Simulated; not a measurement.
# Ba2MgH6: which structure is lowest

Which of 2 starting structures gives the lowest energy for Ba2MgH6? Each is relaxed alike.

Computed with an electronic-structure code (DFT PBE, scalar-relativistic, plane waves, PAW, unless a step's input says otherwise).

## Step 1: The starting structure

It takes space group P-62m (No. 189, hexagonal). Conventional cell: a = 6.754 Å, b = 6.754 Å, c = 3.314 Å, α = 90.00°, β = 90.00°, γ = 120.00°. Ba (site symmetry -6) is surrounded by 9 H at 2.62 to 2.65 Å. Mg (site symmetry -62m) is surrounded by 9 H at 2.33 to 2.70 Å. Around H (site symmetry m2m) lie 4 Ba at 2.65 Å and 1 Mg at 2.70 Å. H (site symmetry m2m) is surrounded by 2 Mg at 2.33 Å and 2 Ba at 2.62 Å.

Structure file:

```cif
data_structure
_symmetry_space_group_name_H-M 'P 1'
_symmetry_Int_Tables_number 1
_cell_length_a 6.7538
_cell_length_b 6.7538
_cell_length_c 3.3143
_cell_angle_alpha 90.000
_cell_angle_beta 90.000
_cell_angle_gamma 120.000
_cell_volume 130.92
loop_
_atom_site_label
_atom_site_type_symbol
_atom_site_fract_x
_atom_site_fract_y
_atom_site_fract_z
_atom_site_occupancy
Ba1 Ba 0.33333 0.66667 0.50000 1
Ba2 Ba 0.66667 0.33333 0.50000 1
Mg1 Mg 0.00000 0.00000 0.00000 1
H1 H 0.59960 0.00000 0.00000 1
H2 H 0.40040 0.40040 0.00000 1
H3 H 0.00000 0.59960 0.00000 1
H4 H 0.24180 0.00000 0.50000 1
H5 H 0.75820 0.75820 0.50000 1
H6 H 0.00000 0.24180 0.50000 1
```

This is candidate A: Ti6Si2B type (P-62m, No. 189).

## Step 2: Quick check of gap, pressure and forces (candidate A)

The input, input.yaml:

```yaml
crystal:
  lattice:
    - [6.7538002362, 0.0, 0.0]
    - [-3.3769001181, 5.8489625766, 0.0]
    - [0.0, 0.0, 3.3143026018]
  atoms:
    - { symbol: Ba, position: [0.3333333333, 0.6666666667, 0.5] }
    - { symbol: Ba, position: [0.6666666667, 0.3333333333, 0.5] }
    - { symbol: Mg, position: [0.0, 0.0, 0.0] }
    - { symbol: H, position: [0.5996, 0.0, 0.0] }
    - { symbol: H, position: [0.4004, 0.4004, 0.0] }
    - { symbol: H, position: [0.0, 0.5996, 0.0] }
    - { symbol: H, position: [0.2418, 0.0, 0.5] }
    - { symbol: H, position: [0.7582, 0.7582, 0.5] }
    - { symbol: H, position: [0.0, 0.2418, 0.5] }
basis:
  ecutwfc: 420
kpoints:
  mp_grid: { grid: [3, 3, 6] }
hamiltonian:
  xc: pbe
scf:
  occupations: { method: gaussian, width: 0.1 }
  lower_state_search: "off"
output:
  forces: true
  stress: true
  eigenvalues: true
```

On the command line:

```sh
dft run input.yaml --threads 1 --pin off --max-ram 2560MiB --backend cpu --events-out ev --progress --plain --runs-dir out
```

What it wrote (excerpt; [...] marks lines left out):

```text
[...]
SCF converged after 6 iterations
Free energy (F): -13920.134315 eV
[...]
E sigma→0 (E₀):  -13920.134315 eV
Fermi energy:    6.100063 eV
[...]
--- Forces (eV/Å), atoms counted from 1 ---
  atom   1  Ba     0.00000000     0.00000000    -0.00000000
  atom   2  Ba     0.00000000     0.00000000    -0.00000000
  atom   3  Mg     0.00000000     0.00000000    -0.00000000
  atom   4  H      0.03443301     0.00000000    -0.00000000
  atom   5  H     -0.01721650    -0.02981986    -0.00000000
  atom   6  H     -0.01721650     0.02981986     0.00000000
  atom   7  H     -0.50206869    -0.00000000    -0.00000000
  atom   8  H      0.25103434     0.43480424    -0.00000000
[...]
--- Stress (GPa, compression-positive) ---
       -2.574231      -0.000000      -0.000000
       -0.000000      -2.574231      -0.000000
       -0.000000      -0.000000       4.684499
  P = ⅓ Tr σ = -0.1547 GPa (-1.547 kbar)
--- Band table (eV; the first three rows and the last of 12) ---
  k-point 0: bands = ["-70.2559", "-37.0180", "-37.0180", "-36.9816", "-21.3009", "-21.1838", "-6.8586", "-6.8586", "-6.2181", "-6.2181", "-5.3236", "-5.2218", "0.3596", "3.1705", "3.1705", "4.1150", "4.6775", "4.6775", "7.6939", "7.9552", "9.9089", "10.0517", "10.0517", "12.2628", [...]
[...]
```

Wall time 4.5 s (1 thread of Intel Xeon at 2.70GHz, shared host); peak memory 0.36 GiB.

From the probe: pressure -0.2 GPa, largest force 0.50 eV/Å, gap on this mesh 2.34 eV. With stress or forces this large, a rough relaxation on a coarse mesh goes ahead of the careful one.

## Step 3: A loose first relaxation (candidate A)

input.yaml, as its differences from that of step 2:

```diff
@@ -28 +28,6 @@
   eigenvalues: true
+relax:
+  adjacent_minimum: "off"
+  f_tol: 0.04
+  max_steps: 70
+  cell: { stress_tol: 0.4 }
```

On the command line:

```sh
dft run input.yaml --threads 1 --pin off --max-ram 2560MiB --backend cpu --events-out ev --progress --plain --runs-dir out
```

What it wrote:

```text
Warning: RAYON_NUM_THREADS=1 ignored (pool sized by the plan → 1); use --threads N
Engine: dft, x86_64-unknown-linux-gnu
Pseudopotentials: kind: paw
Pseudopotential: Ba, paw, valence charge 10, recommended cutoff 420 eV (normal), Ba.paw
Pseudopotential: Mg, paw, valence charge 10, recommended cutoff 420 eV (normal), Mg.paw
Pseudopotential: H, paw, valence charge 1, recommended cutoff 420 eV (normal), H.paw
Functional definition: PBE
  parameter kappa = 0.804
  parameter beta = 0.06672455060314922
  exchange = pbe_x(kappa = kappa, mu = beta*pi^2/3)
  correlation = pbe_c(beta = beta)
Crystal: 9 atoms, lattice volume = 130.924 Å³
Basis set: ecut = 420 eV, 2579 PW (Γ), exchange–correlation on 96×96×48 points (8 copies of the dense FFT grid, shifted against one another)
Bands: 27, of which v1, the nominal top of the filled ones, is band 18 counted from 1 (17 counted from 0)
Symmetry: 12 space group operations
Space group: P-62m (ITA 189), of the structure as read, at distance tolerance 5.1e-5 Å
k-points: 12 of 54 (time reversal used)
Non-local potential: Ba, projectors of the file, l = 0: 3, l = 1: 2, l = 2: 2, l = 3: 2
Non-local potential: Mg, projectors of the file, l = 0: 3, l = 1: 2, l = 2: 1
Non-local potential: H, projectors of the file, l = 0: 2, l = 1: 1
PAW form: soft (Blöchl's): semilocal exchange-correlation on the pseudo side does not see the compensation charge
PAW one-centre angular grid: Ba, 194 points (default); XC on 64 Gauss nodes
PAW one-centre angular grid: Mg, 110 points (default); XC on 64 Gauss nodes
PAW one-centre angular grid: H, 110 points (default); XC on 64 Gauss nodes
Initial density: superposition of atomic densities (neutral atoms: chi_scale 0, normalization atom), corrected by the library's trained network
Initial wavefunctions: pseudopotential atomic-orbital guess
Functional: x = pbe(κ = 0.804, μ = 0.2195149727645171), c = pbe(β = 0.06672455060314922)
SCF iter   1: F=—  HF=-13920.133116 eV  |F-HF|=—  |Δ(HF+E_count)|=         —  Δρ=2.32e-3  dr2=5.76e-3  ethr=1.77e-3  ⟨swp⟩=10.4  Hψ=2075  notcnv=0  defer=1
preconditioner: auto → Resta (q_TF=auto, 2.200 Å⁻¹)  ε∞=2.9  [insulator: Δε(μ)=2.362 eV  Ē_g=11.577 eV  σ=0.100 eV  W_gap=1.00  n_scr=32 (ndim 8)  ℏωp=15.9 eV  f_vac=0.000  D(μ)=0.00/eV (n_scr^D=0)  ε∞_Penn≈2.9]
SCF iter   2: F=—  HF=-13920.133587 eV  |F-HF|=—  |Δ(HF+E_count)|=   4.71e-4  Δρ=1.10e-3  dr2=1.16e-3  ethr=1.60e-5  ⟨swp⟩=2.2  Hψ=594  notcnv=0  defer=1
SCF iter   3: F=—  HF=-13920.134286 eV  |F-HF|=—  |Δ(HF+E_count)|=   6.99e-4  Δρ=2.05e-4  dr2=3.78e-5  ethr=3.23e-6  ⟨swp⟩=2.0  Hψ=373  notcnv=0  defer=1
SCF iter   4: F=—  HF=-13920.134312 eV  |F-HF|=—  |Δ(HF+E_count)|=   2.62e-5  Δρ=4.15e-5  dr2=1.63e-6  ethr=1.05e-7  ⟨swp⟩=2.1  Hψ=498  notcnv=0  defer=1
iter 5 did not close the SCF: its close was put off for the readings that it lacked (scf_convergence_deferred on its scf_iter line)
SCF iter   5: F=-13920.134315 eV  HF=-13920.134315 eV  |F-HF|=8.40e-8  |Δ(HF+E_count)|=   2.51e-6  Δρ=9.15e-6  dr2=8.93e-8  ethr=4.53e-9  ⟨swp⟩=2.0  Hψ=501  notcnv=0  defer=1
SCF iter   6: F=-13920.134315 eV  HF=-13920.134315 eV  |F-HF|=3.71e-9  |Δ(HF+E_count)|=   1.04e-7  Δρ=2.65e-6  dr2=7.32e-9  ethr=2.48e-10  ⟨swp⟩=9.0  Hψ=1731  notcnv=0
SCF 1 converged in 6 iterations: F = -13920.134315 eV  dr2 = 7.32e-9
relax step   1: F+E_penalty+E_count = -13920.13431463 eV  Δ(F+E_penalty+E_count) = +0.000e0 eV  max|allowed force component| = 5.021e-1 eV/Å  Δτ_max = 0.0000 Å  P = -0.155 GPa  Ω = 130.924 Å³  (6 SCF iters, dr2 threshold 1.00e-7 eV, accepted)
Crystal: 9 atoms, lattice volume = 130.718 Å³
Basis set: ecut = 420 eV, 2507 PW (Γ), exchange–correlation on 96×96×48 points (8 copies of the dense FFT grid, shifted against one another)
Initial density: handed on by an earlier stage of this run
Initial wavefunctions: those handed on with the density
iter 1 solved again at ethr=2.11e-4 eV; its pass at ethr=3.10e-3 eV (dr2=7.61e-2 eV) is discarded
SCF iter   1: F=—  HF=-13920.442881 eV  |F-HF|=—  |Δ(HF+E_count)|=         —  Δρ=6.49e-3  dr2=7.67e-2  ethr=2.11e-4  ⟨swp⟩=2.1  Hψ=2404  notcnv=0
preconditioner: auto → Resta (q_TF=auto, 2.201 Å⁻¹)  ε∞=2.9  [insulator: Δε(μ)=2.274 eV  Ē_g=11.575 eV  σ=0.100 eV  W_gap=1.00  n_scr=26 (ndim 8)  ℏωp=15.9 eV  f_vac=0.000  D(μ)=0.00/eV (n_scr^D=0)  ε∞_Penn≈2.9]
SCF iter   2: F=—  HF=-13920.426892 eV  |F-HF|=—  |Δ(HF+E_count)|=   1.60e-2  Δρ=3.11e-3  dr2=1.51e-2  ethr=2.11e-4  ⟨swp⟩=2.1  Hψ=467  notcnv=0
SCF iter   3: F=—  HF=-13920.424166 eV  |F-HF|=—  |Δ(HF+E_count)|=   2.73e-3  Δρ=4.03e-4  dr2=2.16e-4  ethr=4.19e-5  ⟨swp⟩=2.0  Hψ=448  notcnv=0
SCF iter   4: F=—  HF=-13920.424215 eV  |F-HF|=—  |Δ(HF+E_count)|=   4.95e-5  Δρ=7.01e-5  dr2=5.84e-6  ethr=6.00e-7  ⟨swp⟩=2.2  Hψ=540  notcnv=0
SCF iter   5: F=-13920.424218 eV  HF=-13920.424218 eV  |F-HF|=1.96e-7  |Δ(HF+E_count)|=   2.53e-6  Δρ=1.53e-5  dr2=2.90e-7  ethr=2.50e-9  ⟨swp⟩=11.2  Hψ=2101  notcnv=0
SCF 2 converged in 5 iterations: F = -13920.424218 eV  dr2 = 2.90e-7
relax step   2: F+E_penalty+E_count = -13920.42421815 eV  Δ(F+E_penalty+E_count) = -2.899e-1 eV  max|allowed force component| = 5.160e-2 eV/Å  Δτ_max = 0.1451 Å  P = -0.431 GPa  Ω = 130.718 Å³  energy of the carried Pulay correction = +1.043e-4 eV  (5 SCF iters, dr2 threshold 9.00e-7 eV, accepted)
Crystal: 9 atoms, lattice volume = 128.880 Å³
Basis set: ecut = 420 eV, 2495 PW (Γ), exchange–correlation on 96×96×48 points (8 copies of the dense FFT grid, shifted against one another)
iter 1 solved again at ethr=4.13e-5 eV; its pass at ethr=3.10e-3 eV (dr2=1.49e-2 eV) is discarded
SCF iter   1: F=—  HF=-13920.470744 eV  |F-HF|=—  |Δ(HF+E_count)|=         —  Δρ=3.22e-3  dr2=1.54e-2  ethr=4.13e-5  ⟨swp⟩=2.2  Hψ=2454  notcnv=0
preconditioner: auto → Resta (q_TF=auto, 2.206 Å⁻¹)  ε∞=2.9  [insulator: Δε(μ)=2.286 eV  Ē_g=11.588 eV  σ=0.100 eV  W_gap=1.00  n_scr=26 (ndim 8)  ℏωp=16.0 eV  f_vac=0.000  D(μ)=0.00/eV (n_scr^D=0)  ε∞_Penn≈2.9]
SCF iter   2: F=—  HF=-13920.467903 eV  |F-HF|=—  |Δ(HF+E_count)|=   2.84e-3  Δρ=1.81e-3  dr2=5.18e-3  ethr=4.13e-5  ⟨swp⟩=1.2  Hψ=326  notcnv=0
SCF iter   3: F=—  HF=-13920.467084 eV  |F-HF|=—  |Δ(HF+E_count)|=   8.19e-4  Δρ=3.13e-4  dr2=1.30e-4  ethr=1.44e-5  ⟨swp⟩=2.2  Hψ=442  notcnv=0
SCF iter   4: F=—  HF=-13920.467080 eV  |F-HF|=—  |Δ(HF+E_count)|=   3.47e-6  Δρ=1.02e-4  dr2=2.09e-5  ethr=3.60e-7  ⟨swp⟩=2.2  Hψ=537  notcnv=0
SCF iter   5: F=—  HF=-13920.467075 eV  |F-HF|=—  |Δ(HF+E_count)|=   5.19e-6  Δρ=3.37e-5  dr2=2.21e-6  ethr=5.80e-8  ⟨swp⟩=2.1  Hψ=505  notcnv=0
SCF iter   6: F=-13920.467075 eV  HF=-13920.467075 eV  |F-HF|=4.16e-8  |Δ(HF+E_count)|=   4.70e-7  Δρ=6.71e-6  dr2=8.27e-8  ethr=2.50e-9  ⟨swp⟩=9.3  Hψ=1890  notcnv=0
SCF 3 converged in 6 iterations: F = -13920.467075 eV  dr2 = 8.27e-8
relax step   3: F+E_penalty+E_count = -13920.46707451 eV  Δ(F+E_penalty+E_count) = -4.286e-2 eV  max|allowed force component| = 1.014e-1 eV/Å  Δτ_max = 0.0283 Å  P = -0.069 GPa  Ω = 128.880 Å³  energy of the carried Pulay correction = +1.040e-3 eV  (6 SCF iters, dr2 threshold 9.00e-7 eV, accepted)
Crystal: 9 atoms, lattice volume = 128.041 Å³
Basis set: ecut = 420 eV, 2485 PW (Γ), exchange–correlation on 96×96×48 points (8 copies of the dense FFT grid, shifted against one another)
iter 1 solved again at ethr=9.74e-5 eV; its pass at ethr=3.10e-3 eV (dr2=3.51e-2 eV) is discarded
SCF iter   1: F=—  HF=-13920.499322 eV  |F-HF|=—  |Δ(HF+E_count)|=         —  Δρ=4.96e-3  dr2=3.55e-2  ethr=9.74e-5  ⟨swp⟩=2.1  Hψ=2430  notcnv=0
preconditioner: auto → Resta (q_TF=auto, 2.208 Å⁻¹)  ε∞=2.9  [insulator: Δε(μ)=2.208 eV  Ē_g=11.589 eV  σ=0.100 eV  W_gap=1.00  n_scr=26 (ndim 8)  ℏωp=16.1 eV  f_vac=0.000  D(μ)=0.00/eV (n_scr^D=0)  ε∞_Penn≈2.9]
SCF iter   2: F=—  HF=-13920.492267 eV  |F-HF|=—  |Δ(HF+E_count)|=   7.05e-3  Δρ=2.71e-3  dr2=1.08e-2  ethr=9.74e-5  ⟨swp⟩=1.1  Hψ=327  notcnv=0
SCF iter   3: F=—  HF=-13920.489774 eV  |F-HF|=—  |Δ(HF+E_count)|=   2.49e-3  Δρ=2.53e-4  dr2=9.64e-5  ethr=3.00e-5  ⟨swp⟩=2.0  Hψ=448  notcnv=0
SCF iter   4: F=—  HF=-13920.489815 eV  |F-HF|=—  |Δ(HF+E_count)|=   4.07e-5  Δρ=6.80e-5  dr2=1.02e-5  ethr=2.68e-7  ⟨swp⟩=2.2  Hψ=543  notcnv=0
SCF iter   5: F=-13920.489814 eV  HF=-13920.489814 eV  |F-HF|=1.30e-7  |Δ(HF+E_count)|=   1.14e-6  Δρ=1.10e-5  dr2=1.77e-7  ethr=1.79e-9  ⟨swp⟩=9.8  Hψ=2283  notcnv=0
SCF 4 converged in 5 iterations: F = -13920.489814 eV  dr2 = 1.77e-7
relax step   4: F+E_penalty+E_count = -13920.48981389 eV  Δ(F+E_penalty+E_count) = -2.274e-2 eV  max|allowed force component| = 8.028e-2 eV/Å  Δτ_max = 0.0801 Å  P = -0.052 GPa  Ω = 128.041 Å³  energy of the carried Pulay correction = +1.472e-3 eV  (5 SCF iters, dr2 threshold 6.43e-7 eV, accepted)
Crystal: 9 atoms, lattice volume = 127.271 Å³
Basis set: ecut = 420 eV, 2473 PW (Γ), exchange–correlation on 96×96×48 points (8 copies of the dense FFT grid, shifted against one another)
iter 1 solved again at ethr=1.55e-4 eV; its pass at ethr=3.10e-3 eV (dr2=5.58e-2 eV) is discarded
SCF iter   1: F=—  HF=-13920.515900 eV  |F-HF|=—  |Δ(HF+E_count)|=         —  Δρ=5.87e-3  dr2=5.46e-2  ethr=1.55e-4  ⟨swp⟩=1.9  Hψ=2100  notcnv=0
preconditioner: auto → Resta (q_TF=auto, 2.210 Å⁻¹)  ε∞=2.9  [insulator: Δε(μ)=2.008 eV  Ē_g=11.600 eV  σ=0.100 eV  W_gap=1.00  n_scr=26 (ndim 8)  ℏωp=16.1 eV  f_vac=0.000  D(μ)=0.00/eV (n_scr^D=0)  ε∞_Penn≈2.9]
SCF iter   2: F=—  HF=-13920.504322 eV  |F-HF|=—  |Δ(HF+E_count)|=   1.16e-2  Δρ=3.09e-3  dr2=1.45e-2  ethr=1.52e-4  ⟨swp⟩=1.8  Hψ=380  notcnv=0
SCF iter   3: F=—  HF=-13920.500603 eV  |F-HF|=—  |Δ(HF+E_count)|=   3.72e-3  Δρ=2.48e-4  dr2=1.16e-4  ethr=4.03e-5  ⟨swp⟩=2.0  Hψ=461  notcnv=0
SCF iter   4: F=—  HF=-13920.500616 eV  |F-HF|=—  |Δ(HF+E_count)|=   1.27e-5  Δρ=5.83e-5  dr2=6.73e-6  ethr=3.23e-7  ⟨swp⟩=2.6  Hψ=547  notcnv=0
SCF iter   5: F=-13920.500618 eV  HF=-13920.500617 eV  |F-HF|=1.60e-7  |Δ(HF+E_count)|=   1.51e-6  Δρ=1.29e-5  dr2=1.62e-7  ethr=1.12e-9  ⟨swp⟩=11.8  Hψ=2322  notcnv=0
SCF 5 converged in 5 iterations: F = -13920.500618 eV  dr2 = 1.62e-7
relax step   5: F+E_penalty+E_count = -13920.50061761 eV  Δ(F+E_penalty+E_count) = -1.080e-2 eV  max|allowed force component| = 1.567e-2 eV/Å  Δτ_max = 0.1037 Å  P = -0.011 GPa  Ω = 127.271 Å³  energy of the carried Pulay correction = +1.871e-3 eV  (5 SCF iters, dr2 threshold 4.03e-7 eV, accepted)
Basis set: ecut = 420 eV, 2473 PW (Γ), exchange–correlation on 90×90×50 points (8 copies of the dense FFT grid, shifted against one another)
Initial wavefunctions: pseudopotential atomic-orbital guess (no wavefunctions were taken with the density)
iter 1 solved again at ethr=1.21e-6 eV; its pass at ethr=3.10e-3 eV (dr2=4.37e-4 eV) is discarded
SCF iter   1: F=—  HF=-13920.502239 eV  |F-HF|=—  |Δ(HF+E_count)|=         —  Δρ=3.51e-4  dr2=9.90e-6  ethr=1.21e-6  ⟨swp⟩=3.1  Hψ=2753  notcnv=0
preconditioner: auto → Resta (q_TF=auto, 2.210 Å⁻¹)  ε∞=2.9  [insulator: Δε(μ)=1.998 eV  Ē_g=11.598 eV  σ=0.100 eV  W_gap=1.00  n_scr=26 (ndim 8)  ℏωp=16.1 eV  f_vac=0.000  D(μ)=0.00/eV (n_scr^D=0)  ε∞_Penn≈2.9]
SCF iter   2: F=—  HF=-13920.503088 eV  |F-HF|=—  |Δ(HF+E_count)|=   8.49e-4  Δρ=1.82e-4  dr2=2.68e-6  ethr=2.75e-8  ⟨swp⟩=2.0  Hψ=539  notcnv=0
SCF iter   3: F=—  HF=-13920.503377 eV  |F-HF|=—  |Δ(HF+E_count)|=   2.89e-4  Δρ=4.00e-6  dr2=9.28e-9  ethr=7.46e-9  ⟨swp⟩=2.0  Hψ=468  notcnv=0
SCF iter   4: F=-13920.503377 eV  HF=-13920.503377 eV  |F-HF|=2.21e-8  |Δ(HF+E_count)|=   3.08e-8  Δρ=1.42e-6  dr2=1.16e-9  ethr=1.60e-11  ⟨swp⟩=7.8  Hψ=1435  notcnv=0
SCF 6 converged in 4 iterations: F = -13920.503377 eV  dr2 = 1.16e-9
relax step   6: F+E_penalty+E_count = -13920.50337733 eV  Δ(F+E_penalty+E_count) = -2.760e-3 eV  max|allowed force component| = 1.571e-2 eV/Å  Δτ_max = 0.0000 Å  P = +0.004 GPa  Ω = 127.271 Å³  stress off target by 1.19e-1 GPa  SCF on the basis re-selected at this cell (its energy is not comparable with the rows above)  (4 SCF iters)
basis re-selected at this cell: Δ(F+E_penalty+E_count) = -2.760e-3 eV, ΔP = +0.015 GPa vs the last step (what re-selecting the basis moved, of the pressure what is left beyond the Pulay correction that the steps carried, after the strain that the cell walked since its last selection, with what the two solves' SCF thresholds leave and, on support functions, any second-order correction that the steps lacked; it is no measure of the basis error at this ecutwfc). The dense FFT grid was sized anew with the basis: this SCF ran on 45×45×25 points, the steps before it on 48×48×24, so part of this shift can come from that change (see relax.cell in the input reference). This SCF's stress stands 1.19e-1 GPa from its target on what of the cell is left free (relax.cell.stress_tol is 4.00e-1 GPa) and its largest allowed force component is 1.57e-2 eV/Å (relax.f_tol is 4.00e-2 eV/Å): within both
SCF converged after 4 iterations
Free energy (F): -13920.503377 eV
Harris-Foulkes:  -13920.503377 eV  (|F-HF|=2.21e-8)
Internal energy: -13920.503377 eV  (E = F + TS)
E sigma→0 (E₀):  -13920.503377 eV
Fermi energy:    6.534041 eV
--- Per-component energies (eV) ---
  E_band       = -467.388630
  E_kinetic    = 495.561316
  E_local      = -2295.690502  (includes V_loc(G=0)·N_el)
  E_nonlocal   = 217.323334
  E_hartree    = 800.770150
  E_xc         = -420.936821
  E_vxc        = -380.896703  (∫ρ·V_xc dr)
  E_paw        = -10747.931202  (= ΣΔE_a)
  E_vpaw       = -105.219511  (= ΣTr[D̂ρ^β])
  E_aug_tail   = -0.006767  (compensation charges beyond the density's cutoff)
  E_ewald      = -1969.592886
  E_smearing   = -0.000000  (= −TS)
  E_closure    = 0.000000  (closes the sum)
  Σ components = -13920.503377   (vs F -13920.503377, Δ=0.00e0)
--- Forces (eV/Å), atoms counted from 1 ---
  atom   1  Ba    -0.00000000    -0.00000000    -0.00000000
  atom   2  Ba    -0.00000000     0.00000000    -0.00000000
  atom   3  Mg    -0.00000000    -0.00000000    -0.00000000
  atom   4  H      0.00073395    -0.00000000    -0.00000000
  atom   5  H     -0.00036697    -0.00063562    -0.00000000
  atom   6  H     -0.00036697     0.00063562    -0.00000000
  atom   7  H      0.01570545    -0.00000000    -0.00000000
  atom   8  H     -0.00785273    -0.01360132     0.00000000
  atom   9  H     -0.00785273     0.01360132    -0.00000000
  max |Σ_I F_I| component: 3.30e-17 eV/Å
--- Stress (GPa, compression-positive) ---
        0.065490       0.000000       0.000000
       -0.000000       0.065490      -0.000000
        0.000000      -0.000000      -0.118703
  P = ⅓ Tr σ = 0.0041 GPa (0.041 kbar)
--- Band table (eV; the first three rows and the last of 12) ---
  k-point 0: bands = ["-69.6069", "-36.3690", "-36.3690", "-36.3365", "-20.8636", "-20.6497", "-6.5786", "-6.5786", "-5.7028", "-5.7028", "-5.5012", "-5.2976", "0.4701", "3.4821", "3.4821", "4.3342", "5.5351", "5.5351", "8.2874", "9.0988", "10.5946", "10.5946", "10.7121", "11.3313", "11.3313", "12.4010", "12.4010"]
  k-point 1: bands = ["-69.6069", "-36.3689", "-36.3689", "-36.3373", "-20.8246", "-20.6137", "-6.5107", "-6.5107", "-5.9463", "-5.6592", "-5.6545", "-5.6545", "0.8215", "3.5373", "3.5373", "4.6189", "5.2361", "5.2361", "9.3586", "9.3793", "10.0185", "10.0185", "10.3730", "10.4399", "10.4399", "11.9905", "11.9905"]
  k-point 2: bands = ["-69.6068", "-36.3687", "-36.3687", "-36.3390", "-20.7447", "-20.5402", "-6.7062", "-6.3687", "-6.3687", "-6.3066", "-5.5546", "-5.5546", "1.6639", "3.4649", "3.4649", "4.4792", "4.9679", "4.9679", "8.2923", "8.2923", "9.3019", "10.4913", "10.4913", "10.9284", "12.0569", "12.3761", "12.3761"]
  k-point 11: bands = ["-69.6068", "-36.3687", "-36.3687", "-36.3398", "-20.6045", "-20.6045", "-6.8264", "-6.8264", "-6.4534", "-5.9101", "-5.9101", "-5.3222", "2.6700", "2.8974", "3.7709", "3.7709", "5.0007", "5.0007", "7.8180", "9.3966", "9.3966", "9.5602", "10.1000", "10.1000", "10.4218", "12.1345", "12.1345"]
--- Relaxed structure (5 steps of the walk, 5 accepted, 1 SCFs on fresh bases) ---
  F+E_penalty+E_count = -13920.50337733 eV   max|allowed force component| = 1.571e-2 eV/Å   (the final SCF, on the basis selected at the relaxed cell)
  cell:  # Å, volume = 127.2715 Å³
    - [6.356873870692392, -4.406767900451846e-17, -1.2158292431865927e-17]
    - [-3.178436935346196, 5.505214260673126, 6.0791462159329644e-18]
    - [-5.966457228703883e-18, 3.2212426974777023e-34, 3.636749016422954]
  atoms:
    - { symbol: Ba, position: [0.3333333333333333, 0.6666666666666667, 0.5] }
    - { symbol: Ba, position: [0.666666666666667, 0.33333333333333337, 0.5] }
    - { symbol: Mg, position: [1.0585061708237475e-18, -4.94310872299477e-19, 3.3863672883231924e-35] }
    - { symbol: H, position: [0.630079594898997, 1.4593932505957894e-18, 0.0] }
    - { symbol: H, position: [0.36992040510100294, 0.36992040510100294, 4.81482486096809e-34] }
    - { symbol: H, position: [5.551115123125783e-17, 0.6300795948989971, -1.925929944387236e-34] }
    - { symbol: H, position: [0.22465174036692084, -1.5934929859937661e-18, 0.5] }
    - { symbol: H, position: [0.7753482596330792, 0.7753482596330791, 0.5] }
    - { symbol: H, position: [-4.116407164968241e-17, 0.22465174036692082, 0.5] }
```

It took 30 s on 1 thread of Intel Xeon at 2.70GHz, shared host; peak memory 0.39 GiB.

Relaxation path:

```csv
step,energy from step 1 (eV/cell),largest force component (eV/Å),pressure (GPa),volume (Å³)
1,0.0000,0.5021,-0.15,130.92
2,-0.2899,0.0516,-0.43,130.72
3,-0.3328,0.1014,-0.07,128.88
4,-0.3555,0.0803,-0.05,128.04
5,-0.3663,0.0157,-0.01,127.27
6,-0.3691,0.0157,0.00,127.27
```

Step 1 is the start. Step 6 repeats the geometry before it on a plane-wave basis chosen anew for that cell, so its energy need not be comparable with the rows above.

|  | before | after | change |
| --- | --- | --- | --- |
| a (Å) | 6.754 | 6.357 | -5.9 % |
| b (Å) | 6.754 | 6.357 | -5.9 % |
| c (Å) | 3.314 | 3.637 | +9.7 % |
| volume (Å³/atom) | 14.55 | 14.14 | -2.8 % |
| shortest distance (Å) | 2.327 | 2.312 | -0.6 % |
| space group (0.01 Å) | P-62m | P-62m | same |

Forces and stress were held to the start's 12 operations: a distortion of lower symmetry was not tested.

(Part 1 of 4 ends here.)
